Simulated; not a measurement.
# BaRh2As2 (I4/mmm): equation of state

Aim: the bulk modulus of BaRh2As2 (I4/mmm) from energies at several volumes around the relaxed one, with shape and atoms relaxed at each.

Program: an electronic-structure code. Level of theory: DFT r²SCAN, scalar-relativistic, plane waves, PAW. These are calculated values, not measurements.

## 1. The system as given

Symmetry: I4/mmm, No. 139, tetragonal system. The conventional cell has a = 4.050 Å, b = 4.050 Å, c = 13.043 Å, α = 90.00°, β = 90.00°, γ = 90.00°. Around Ba (site symmetry 4/mmm) lie 8 As at 3.43 Å and 8 Rh at 3.84 Å. As (site symmetry 4mm) has 4 Rh at 2.45 Å and 4 Ba at 3.43 Å as nearest neighbours. Rh (site symmetry -4m2) is surrounded by 4 As at 2.45 Å.

Coordinates:

```cif
data_structure
_symmetry_space_group_name_H-M 'P 1'
_symmetry_Int_Tables_number 1
_cell_length_a 7.1227
_cell_length_b 7.1227
_cell_length_c 7.1227
_cell_angle_alpha 146.964
_cell_angle_beta 146.964
_cell_angle_gamma 47.418
_cell_volume 106.98
loop_
_atom_site_label
_atom_site_type_symbol
_atom_site_fract_x
_atom_site_fract_y
_atom_site_fract_z
_atom_site_occupancy
Ba1 Ba 0.00000 0.00000 0.00000 1
As1 As 0.35508 0.35508 0.00000 1
As2 As 0.64492 0.64492 0.00000 1
Rh1 Rh 0.75000 0.25000 0.50000 1
Rh2 Rh 0.25000 0.75000 0.50000 1
```

An earlier run at r²SCAN left this cell at 21.396 Å³/atom and -0.01 GPa (14×14×14 mesh).

Volume factors to run: 0.980, 1.020, 0.960, 1.040.

## 2. Scaling the volume by 0.980

input.yaml

```yaml
crystal:
  lattice:
    - [-2.0115270492, 2.0115270492, 6.477761277]
    - [2.0115270492, -2.0115270492, 6.477761277]
    - [2.0115270492, 2.0115270492, -6.477761277]
  atoms:
    - { symbol: Ba, position: [0.0, 0.0, 0.0] }
    - { symbol: As, position: [0.3550764183, 0.3550764183, 0.0] }
    - { symbol: As, position: [0.6449235817, 0.6449235817, 0.0] }
    - { symbol: Rh, position: [0.75, 0.25, 0.5] }
    - { symbol: Rh, position: [0.25, 0.75, 0.5] }
basis:
  ecutwfc: 500
  ecutrho_ratio: 4
kpoints:
  mp_grid: { grid: [14, 14, 14] }
hamiltonian:
  xc: r2scan
scf:
  occupations: { method: gaussian, width: 0.05 }
output:
  forces: true
  stress: true
  eigenvalues: true
relax:
  f_tol: 0.01
  max_steps: 40
  cell: { stress_tol: 0.1, fix: [volume] }
```

Launch:

```bash
$ dft run input.yaml --threads 4 --pin off --max-ram 10240MiB --backend cpu --events-out ev --progress --plain --runs-dir out
```

The program printed:

```text
Warning: RAYON_NUM_THREADS=4 ignored (pool sized by the plan → 4); use --threads N
basis.fft_grid_basis auto: the FFT boxes are laid along the combinations [[1, 0, 1], [0, 1, 1], [0, 0, 1]] of the cell's own vectors, 4.023, 4.023 and 7.075 Å long. The dense box has 30×30×54 points. Along the cell's own vectors, as sized, it would have 54×54×54, 3.24 times as many. Of the 16 symmetry operations that the crystal satisfies within crystal.symmetry.tolerance (time reversal apart; of a slab, those that keep its plane) the dense box along the cell's own vectors carries 16, and the one as laid loses 12 of those. basis.fft_grid_basis: typed keeps the cell's own vectors: state it where this run's energies or levels are differenced outside the engine with another run's, or held beside a run that keeps those vectors.
Engine: dft, aarch64-unknown-linux-gnu
Pseudopotentials: kind: paw
Pseudopotential: Ba, paw, valence charge 10, recommended cutoff 500 eV (meta_gga), Ba.paw
Pseudopotential: As, paw, valence charge 15, recommended cutoff 500 eV (meta_gga), As.paw
Pseudopotential: Rh, paw, valence charge 17, recommended cutoff 500 eV (meta_gga), Rh.paw
Functional definition: r2SCAN
  parameter k0 = 0.174
  parameter k1 = 0.065
  parameter a1 = 4.9479
  exchange = r2scan_x(k0 = k0, k1 = k1, a1 = a1)
  correlation = r2scan_c
Crystal: 5 atoms, lattice volume = 104.842 Å³
Basis set: ecut = 500 eV, 2703 PW (Γ), FFT grids on a1+a3, a2+a3, a3, exchange–correlation on 120×120×216 points (64 copies of the dense FFT grid, shifted against one another)
Bands: 45, of which v1, the nominal top of the filled ones, is band 37 counted from 1 (36 counted from 0)
Symmetry: 16 space group operations
Space group: I4/mmm (ITA 139), of the structure as read, at distance tolerance 4.7e-5 Å
k-points: 244 of 2744
Non-local potential: Ba, projectors of the file, l = 0: 3, l = 1: 2, l = 2: 2, l = 3: 2
Non-local potential: As, projectors of the file, l = 0: 2, l = 1: 2, l = 2: 3, l = 3: 1
Non-local potential: Rh, projectors of the file, l = 0: 3, l = 1: 2, l = 2: 2, l = 3: 1
PAW form: soft (Blöchl's): semilocal exchange-correlation on the pseudo side does not see the compensation charge
PAW frozen core: Ba, regenerated for the run's functional (the file was generated under x = pbe(κ = 0.804, μ = 0.2195149727645171), c = pbe(β = 0.06672455060314922))
PAW frozen core: As, regenerated for the run's functional (the file was generated under x = pbe(κ = 0.804, μ = 0.2195149727645171), c = pbe(β = 0.06672455060314922))
PAW frozen core: Rh, regenerated for the run's functional (the file was generated under x = pbe(κ = 0.804, μ = 0.2195149727645171), c = pbe(β = 0.06672455060314922))
PAW one-centre angular grid: Ba, 302 points (default); XC on 160 Gauss nodes
PAW one-centre angular grid: As, 590 points (default); XC on 160 Gauss nodes
PAW one-centre angular grid: Rh, 590 points (default); XC on 160 Gauss nodes
Initial density: superposition of atomic densities (neutral atoms: chi_scale 0, normalization atom), corrected by the library's trained network
Initial wavefunctions: pseudopotential atomic-orbital guess
Functional: x = r2scan, c = r2scan; τ floored in thin density (d = 2e-4 eV/Å³)
SCF iter   1: F=—  HF=-28528.780622 eV  |F-HF|=—  |Δ(HF+E_count)|=         —  Δρ=6.82e-3  dr2=1.20e-1  dr2_τ=3.22e-2  ethr=1.77e-3  ⟨swp⟩=8.0  Hψ=46145  notcnv=0  defer=97
preconditioner: auto → Kerker (q_TF=auto, 2.574 Å⁻¹)  [metal: Δε(μ)=0.002 eV  Ē_g=9.283 eV  σ=0.050 eV  W_gap=0.03  n_scr=32 (ndim 8)  ℏωp=21.8 eV  f_vac=0.000  D(μ)=3.00/eV (n_scr^D=24)]
SCF iter   2: F=—  HF=-28528.852806 eV  |F-HF|=—  |Δ(HF+E_count)|=   7.22e-2  Δρ=4.45e-3  dr2=5.49e-2  dr2_τ=1.04e-3  ethr=1.62e-4  ⟨swp⟩=3.0  Hψ=20245  notcnv=0  defer=698
SCF iter   3: F=—  HF=-28528.844094 eV  |F-HF|=—  |Δ(HF+E_count)|=   8.71e-3  Δρ=1.63e-3  dr2=1.24e-2  dr2_τ=1.27e-4  ethr=7.41e-5  ⟨swp⟩=3.0  Hψ=16599  notcnv=0  defer=698
SCF iter   4: F=—  HF=-28528.841418 eV  |F-HF|=—  |Δ(HF+E_count)|=   2.68e-3  Δρ=8.40e-4  dr2=9.97e-4  dr2_τ=6.06e-5  ethr=1.68e-5  ⟨swp⟩=2.4  Hψ=16820  notcnv=0  defer=698
SCF iter   5: F=—  HF=-28528.841514 eV  |F-HF|=—  |Δ(HF+E_count)|=   9.62e-5  Δρ=5.05e-4  dr2=3.09e-4  dr2_τ=2.80e-5  ethr=1.35e-6  ⟨swp⟩=2.4  Hψ=17598  notcnv=0  defer=698
SCF iter   6: F=—  HF=-28528.841492 eV  |F-HF|=—  |Δ(HF+E_count)|=   2.21e-5  Δρ=1.62e-4  dr2=5.70e-5  dr2_τ=2.38e-6  ethr=4.18e-7  ⟨swp⟩=3.0  Hψ=19161  notcnv=0  defer=698
SCF iter   7: F=—  HF=-28528.841503 eV  |F-HF|=—  |Δ(HF+E_count)|=   1.11e-5  Δρ=5.12e-5  dr2=3.88e-6  dr2_τ=9.23e-8  ethr=7.71e-8  ⟨swp⟩=2.0  Hψ=15063  notcnv=0  defer=698
SCF iter   8: F=—  HF=-28528.841505 eV  |F-HF|=—  |Δ(HF+E_count)|=   1.50e-6  Δρ=1.20e-5  dr2=2.32e-7  dr2_τ=4.43e-9  ethr=5.24e-9  ⟨swp⟩=2.0  Hψ=15409  notcnv=0  defer=698
SCF iter   9: F=-28528.841505 eV  HF=-28528.841505 eV  |F-HF|=3.15e-9  |Δ(HF+E_count)|=   1.23e-7  Δρ=3.18e-6  dr2=1.44e-8  dr2_τ=3.02e-10  ethr=1.35e-10  ⟨swp⟩=11.4  Hψ=56852  notcnv=0
SCF 1 converged in 9 iterations: F = -28528.841505 eV  dr2 = 1.44e-8
relax step   1: F+E_penalty+E_count = -28528.84150477 eV  Δ(F+E_penalty+E_count) = +0.000e0 eV  max|allowed force component| = 2.549e-1 eV/Å  Δτ_max = 0.0000 Å  P = +2.384 GPa  Ω = 104.842 Å³  fix = [volume]  reactions: volume +2.384 GPa  (9 SCF iters, dr2 threshold 1.00e-7 eV, accepted)
Basis set: ecut = 500 eV, 2719 PW (Γ), FFT grids on a1+a3, a2+a3, a3, exchange–correlation on 120×120×216 points (64 copies of the dense FFT grid, shifted against one another)
Initial density: handed on by an earlier stage of this run
Initial wavefunctions: those handed on with the density
iter 1 solved again at ethr=1.10e-6 eV; its pass at ethr=3.10e-3 eV (dr2=8.13e-4 eV) is discarded
SCF iter   1: F=—  HF=-28528.843436 eV  |F-HF|=—  |Δ(HF+E_count)|=         —  Δρ=1.21e-3  dr2=7.25e-4  dr2_τ=2.94e-3  ethr=1.10e-6  ⟨swp⟩=3.0  Hψ=53935  notcnv=0
preconditioner: auto → Kerker (q_TF=auto, 2.574 Å⁻¹)  [metal: Δε(μ)=0.008 eV  Ē_g=9.177 eV  σ=0.050 eV  W_gap=0.09  n_scr=32 (ndim 8)  ℏωp=21.8 eV  f_vac=0.000  D(μ)=2.98/eV (n_scr^D=24)]
SCF iter   2: F=—  HF=-28528.845791 eV  |F-HF|=—  |Δ(HF+E_count)|=   2.35e-3  Δρ=7.16e-4  dr2=2.69e-4  dr2_τ=6.15e-6  ethr=9.80e-7  ⟨swp⟩=2.0  Hψ=18943  notcnv=0
SCF iter   3: F=—  HF=-28528.845817 eV  |F-HF|=—  |Δ(HF+E_count)|=   2.62e-5  Δρ=3.14e-4  dr2=1.60e-4  dr2_τ=1.31e-5  ethr=3.64e-7  ⟨swp⟩=2.0  Hψ=14637  notcnv=0
SCF iter   4: F=—  HF=-28528.845799 eV  |F-HF|=—  |Δ(HF+E_count)|=   1.80e-5  Δρ=8.65e-5  dr2=1.31e-5  dr2_τ=4.32e-7  ethr=2.17e-7  ⟨swp⟩=2.5  Hψ=16578  notcnv=0
SCF iter   5: F=—  HF=-28528.845799 eV  |F-HF|=—  |Δ(HF+E_count)|=   2.19e-7  Δρ=4.03e-5  dr2=2.21e-6  dr2_τ=3.92e-8  ethr=1.77e-8  ⟨swp⟩=2.0  Hψ=15038  notcnv=0
SCF iter   6: F=-28528.845799 eV  HF=-28528.845799 eV  |F-HF|=4.85e-8  |Δ(HF+E_count)|=   2.06e-8  Δρ=1.13e-5  dr2=2.07e-7  dr2_τ=4.33e-9  ethr=6.76e-10  ⟨swp⟩=4.5  Hψ=51135  notcnv=0
SCF 2 converged in 6 iterations: F = -28528.845799 eV  dr2 = 2.07e-7
relax step   2: F+E_penalty+E_count = -28528.84579853 eV  Δ(F+E_penalty+E_count) = -4.294e-3 eV  max|allowed force component| = 5.315e-2 eV/Å  Δτ_max = 0.0202 Å  P = +1.568 GPa  Ω = 104.842 Å³  energy of the carried Pulay correction = -7.608e-18 eV  fix = [volume]  reactions: volume +1.568 GPa  (6 SCF iters, dr2 threshold 5.00e-7 eV, accepted)
iter 1 solved again at ethr=2.82e-8 eV; its pass at ethr=3.10e-3 eV (dr2=2.09e-5 eV) is discarded
SCF iter   1: F=—  HF=-28528.845945 eV  |F-HF|=—  |Δ(HF+E_count)|=         —  Δρ=2.22e-4  dr2=1.90e-5  dr2_τ=4.87e-5  ethr=2.82e-8  ⟨swp⟩=2.6  Hψ=50090  notcnv=0
preconditioner: auto → Kerker (q_TF=auto, 2.574 Å⁻¹)  [metal: Δε(μ)=0.003 eV  Ē_g=9.185 eV  σ=0.050 eV  W_gap=0.04  n_scr=32 (ndim 8)  ℏωp=21.8 eV  f_vac=0.000  D(μ)=3.04/eV (n_scr^D=24)]
SCF iter   2: F=—  HF=-28528.845982 eV  |F-HF|=—  |Δ(HF+E_count)|=   3.68e-5  Δρ=1.28e-4  dr2=6.79e-6  dr2_τ=1.94e-7  ethr=2.57e-8  ⟨swp⟩=2.0  Hψ=15353  notcnv=0
SCF iter   3: F=—  HF=-28528.845983 eV  |F-HF|=—  |Δ(HF+E_count)|=   7.66e-7  Δρ=3.26e-5  dr2=1.37e-6  dr2_τ=8.92e-8  ethr=9.18e-9  ⟨swp⟩=2.0  Hψ=15584  notcnv=0
SCF iter   4: F=-28528.845983 eV  HF=-28528.845983 eV  |F-HF|=2.82e-8  |Δ(HF+E_count)|=   1.90e-7  Δρ=1.01e-5  dr2=1.58e-7  dr2_τ=1.09e-8  ethr=2.39e-10  ⟨swp⟩=3.7  Hψ=49427  notcnv=0
SCF 3 converged in 4 iterations: F = -28528.845983 eV  dr2 = 1.58e-7
relax step   3: F+E_penalty+E_count = -28528.84598267 eV  Δ(F+E_penalty+E_count) = -1.841e-4 eV  max|allowed force component| = 1.526e-3 eV/Å  Δτ_max = 0.0034 Å  P = +1.697 GPa  Ω = 104.842 Å³  energy of the carried Pulay correction = +5.072e-18 eV  fix = [volume]  reactions: volume +1.697 GPa  (4 SCF iters, dr2 threshold 1.77e-7 eV, accepted)
Initial wavefunctions: pseudopotential atomic-orbital guess (no wavefunctions were taken with the density)
iter 1 solved again at ethr=2.14e-6 eV; its pass at ethr=3.10e-3 eV (dr2=1.58e-3 eV) is discarded
SCF iter   1: F=—  HF=-28528.845827 eV  |F-HF|=—  |Δ(HF+E_count)|=         —  Δρ=1.18e-4  dr2=3.64e-7  dr2_τ=3.42e-8  ethr=2.14e-6  ⟨swp⟩=2.9  Hψ=75228  notcnv=0
eigensolver tolerance schedule: the retry pair's looser diagonalisation over-reported the residual by 4347.29 of it (diagonalisation noise at an unbounded share of the residual, at the tolerance the schedule requests for it); recorded, not acted on — ethr = c·dr2/N_el stays at c = 1.0e-1
preconditioner: auto → Kerker (q_TF=auto, 2.574 Å⁻¹)  [metal: Δε(μ)=0.003 eV  Ē_g=9.184 eV  σ=0.050 eV  W_gap=0.04  n_scr=32 (ndim 8)  ℏωp=21.8 eV  f_vac=0.000  D(μ)=3.03/eV (n_scr^D=24)]
SCF iter   2: F=—  HF=-28528.845944 eV  |F-HF|=—  |Δ(HF+E_count)|=   1.17e-4  Δρ=6.01e-5  dr2=1.44e-7  dr2_τ=1.04e-6  ethr=4.92e-10  ⟨swp⟩=2.8  Hψ=24204  notcnv=0
SCF iter   3: F=—  HF=-28528.845986 eV  |F-HF|=—  |Δ(HF+E_count)|=   4.13e-5  Δρ=3.07e-6  dr2=2.12e-8  dr2_τ=1.64e-9  ethr=1.95e-10  ⟨swp⟩=2.0  Hψ=15634  notcnv=0
SCF iter   4: F=—  HF=-28528.845986 eV  |F-HF|=—  |Δ(HF+E_count)|=   3.17e-9  Δρ=1.47e-6  dr2=7.05e-9  dr2_τ=3.67e-10  ethr=2.87e-11  ⟨swp⟩=2.0  Hψ=14459  notcnv=0
SCF iter   5: F=—  HF=-28528.845986 eV  |F-HF|=—  |Δ(HF+E_count)|=   3.96e-9  Δρ=9.99e-7  dr2=9.10e-10  dr2_τ=3.09e-10  ethr=9.53e-12  ⟨swp⟩=2.0  Hψ=18094  notcnv=0
SCF iter   6: F=-28528.845986 eV  HF=-28528.845986 eV  |F-HF|=2.04e-10  |Δ(HF+E_count)|=  4.11e-10  Δρ=3.82e-7  dr2=1.57e-10  dr2_τ=1.89e-11  ethr=1.00e-12  ⟨swp⟩=3.5  Hψ=47258  notcnv=0
SCF 4 converged in 6 iterations: F = -28528.845986 eV  dr2 = 1.57e-10
relax step   4: F+E_penalty+E_count = -28528.84598580 eV  Δ(F+E_penalty+E_count) = -3.134e-6 eV  max|allowed force component| = 1.457e-3 eV/Å  Δτ_max = 0.0000 Å  P = +1.696 GPa  Ω = 104.842 Å³  fix = [volume]  reactions: volume +1.696 GPa  stress off target by 4.91e-3 GPa on what of the cell is left free  SCF on the basis re-selected at this cell (its energy is not comparable with the rows above)  (6 SCF iters)
basis re-selected at this cell: Δ(F+E_penalty+E_count) = -3.134e-6 eV, ΔP = -0.000 GPa vs the last step (what re-selecting the basis moved, of the pressure what is left beyond the Pulay correction that the steps carried, after the strain that the cell walked since its last selection, with what the two solves' SCF thresholds leave and, on support functions, any second-order correction that the steps lacked; it is no measure of the basis error at this ecutwfc). This SCF's stress stands 4.91e-3 GPa from its target on what of the cell is left free (relax.cell.stress_tol is 1.00e-1 GPa) and its largest allowed force component is 1.46e-3 eV/Å (relax.f_tol is 1.00e-2 eV/Å): within both
SCF converged after 6 iterations
Free energy (F): -28528.845986 eV
Harris-Foulkes:  -28528.845986 eV  (|F-HF|=2.04e-10)
Internal energy: -28528.842192 eV  (E = F + TS)
E sigma→0 (E₀):  -28528.844089 eV
Entropy (-TS):   -0.003793 eV (-0.759 meV/atom)
Fermi energy:    14.300827 eV
--- Per-component energies (eV) ---
  E_band       = -868.721690
  E_kinetic    = 1529.227948
  E_local      = -10145.310866  (includes V_loc(G=0)·N_el)
  E_nonlocal   = -569.603268
  E_hartree    = 4679.127990
  E_xc         = -742.057879
  E_vxc        = -949.362414  (∫ρ·V_xc dr)
  E_paw        = -16159.443580  (= ΣΔE_a)
  E_vpaw       = -151.020542  (= ΣTr[D̂ρ^β])
  E_aug_tail   = 0.001228  (compensation charges beyond the density's cutoff)
  E_vtau       = 59.090756  (kinetic-family band-sum trace: ∫τ·v_τ [+ j·A + Jᵃ·Aᵃ] dr)
  E_ewald      = -7117.199447
  E_core_change = -3.584318  (= ΣΔE_core)
  E_smearing   = -0.003793  (= −TS)
  E_closure    = 0.000000  (closes the sum)
  Σ components = -28528.845986   (vs F -28528.845986, Δ=0.00e0)
--- Forces (eV/Å), atoms counted from 1 ---
  atom   1  Ba     0.00000000     0.00000000    -0.00000000
  atom   2  As     0.00000000     0.00000000    -0.00145732
  atom   3  As     0.00000000     0.00000000     0.00145732
  atom   4  Rh     0.00000000    -0.00000000     0.00000000
  atom   5  Rh     0.00000000    -0.00000000     0.00000000
  max |Σ_I F_I| component: 2.66e-18 eV/Å
--- Stress (GPa, compression-positive) ---
        1.698813       0.000000       0.000000
        0.000000       1.698813      -0.000000
        0.000000      -0.000000       1.691448
  P = ⅓ Tr σ = 1.6964 GPa (16.964 kbar)
--- Band table (eV; the first three rows and the last of 244) ---
  k-point 0: bands = ["-66.9365", "-66.8956", "-34.2022", "-34.2022", "-33.9859", "-33.9859", "-33.9855", "-33.9340", "-22.5637", "-22.5587", "-22.5531", "-22.5523", "-22.5523", "-22.5519", "-22.5498", "-22.5498", "-22.5361", "-22.5337", "-14.9575", "-0.1202", "0.3984", "0.3984", "1.0767", "2.5872", "7.8594", "8.8422", "8.8422", "8.8889", "9.3317", "10.6521", "10.6521", "11.9190", "11.9195", "12.8663", "13.3497", "13.3497", "14.2065", "14.6224", "16.3008", "16.5526", "16.5526", "16.8864", "18.3377", "19.3360", "19.3860"]
  k-point 1: bands = ["-66.9355", "-66.8966", "-34.2037", "-34.1906", "-33.9982", "-33.9848", "-33.9842", "-33.9352", "-22.5636", "-22.5587", "-22.5531", "-22.5525", "-22.5523", "-22.5520", "-22.5500", "-22.5499", "-22.5360", "-22.5337", "-14.9519", "-0.0904", "0.2678", "0.3676", "1.2427", "2.5650", "7.9765", "8.7299", "8.9065", "8.9260", "9.4330", "10.4959", "10.6744", "11.8957", "11.9437", "12.7655", "13.1083", "13.2038", "14.3022", "14.6213", "15.9488", "16.3747", "16.6860", "17.2544", "18.4961", "19.1393", "19.5281"]
  k-point 2: bands = ["-66.9326", "-66.8994", "-34.2078", "-34.1579", "-34.0327", "-33.9818", "-33.9804", "-33.9386", "-22.5631", "-22.5589", "-22.5532", "-22.5528", "-22.5524", "-22.5522", "-22.5506", "-22.5502", "-22.5359", "-22.5336", "-14.9362", "-0.0085", "0.0528", "0.2828", "1.5583", "2.5084", "8.2339", "8.5468", "9.0586", "9.0924", "9.6792", "10.0622", "10.6845", "11.8312", "11.9561", "12.5082", "12.6256", "12.8760", "14.4356", "14.5957", "15.2609", "16.3709", "17.0442", "17.5219", "18.7213", "18.7622", "19.4868"]
  k-point 243: bands = ["-66.9365", "-66.8956", "-34.2022", "-34.2022", "-33.9859", "-33.9859", "-33.9856", "-33.9340", "-22.5637", "-22.5586", "-22.5531", "-22.5520", "-22.5518", "-22.5518", "-22.5502", "-22.5502", "-22.5355", "-22.5343", "-14.9568", "-0.3716", "0.4018", "0.4018", "1.9441", "1.9766", "7.9547", "8.7272", "8.7272", "8.7274", "9.3327", "10.7129", "10.7129", "11.7294", "12.8690", "13.0706", "13.4726", "13.6806", "13.6806", "14.2065", "15.3017", "16.3623", "16.3623", "18.2692", "18.7307", "19.1773", "19.2487"]
--- Relaxed structure (3 steps of the walk, 3 accepted, 1 SCFs on fresh bases) ---
  F+E_penalty+E_count = -28528.84598580 eV   max|allowed force component| = 1.457e-3 eV/Å   (the final SCF, on the basis selected at the relaxed cell)
  cell:  # Å, volume = 104.8423 Å³
    - [-2.0148459065510176, 2.0148459065510176, 6.456438495776721]
    - [2.0148459065510176, -2.0148459065510176, 6.456438495776721]
    - [2.0148459065510176, 2.0148459065510176, -6.456438495776721]
  atoms:
    - { symbol: Ba, position: [6.69491897662288e-21, 6.694918976622823e-21, -6.432845046253799e-35] }
    - { symbol: As, position: [0.35637143122134596, 0.35637143122134596, -6.821764462640882e-35] }
    - { symbol: As, position: [0.6436285687786539, 0.6436285687786539, -5.792587000965874e-35] }
    - { symbol: Rh, position: [0.7500000000000001, 0.24999999999999994, 0.5000000000000001] }
    - { symbol: Rh, position: [0.24999999999999994, 0.7500000000000001, 0.5000000000000001] }
```

Run time: 2.6 min. Hardware: 4 threads of Arm Neoverse V1, shared host; peak memory 1.4 GiB.

Step by step:

| step | energy from step 1 (meV/atom) | largest force component (eV/Å) | pressure (GPa) | volume (Å³/atom) |
| --- | --- | --- | --- | --- |
| 1 | 0.0 | 0.255 | 2.38 | 20.968 |
| 2 | -0.9 | 0.053 | 1.57 | 20.968 |
| 3 | -0.9 | 0.002 | 1.70 | 20.968 |
| 4 | -0.9 | 0.001 | 1.70 | 20.968 |

Step 1 is the start. Step 4 repeats the geometry before it on a plane-wave basis chosen anew for the final cell, which leaves the energy as it was. The run keeps the 16 symmetry operations that it found, so it can't reach a distortion that breaks them.

This gives: volume 20.968 Å³/atom, pressure 1.70 GPa, metallic.

[end of part 1 of 4]
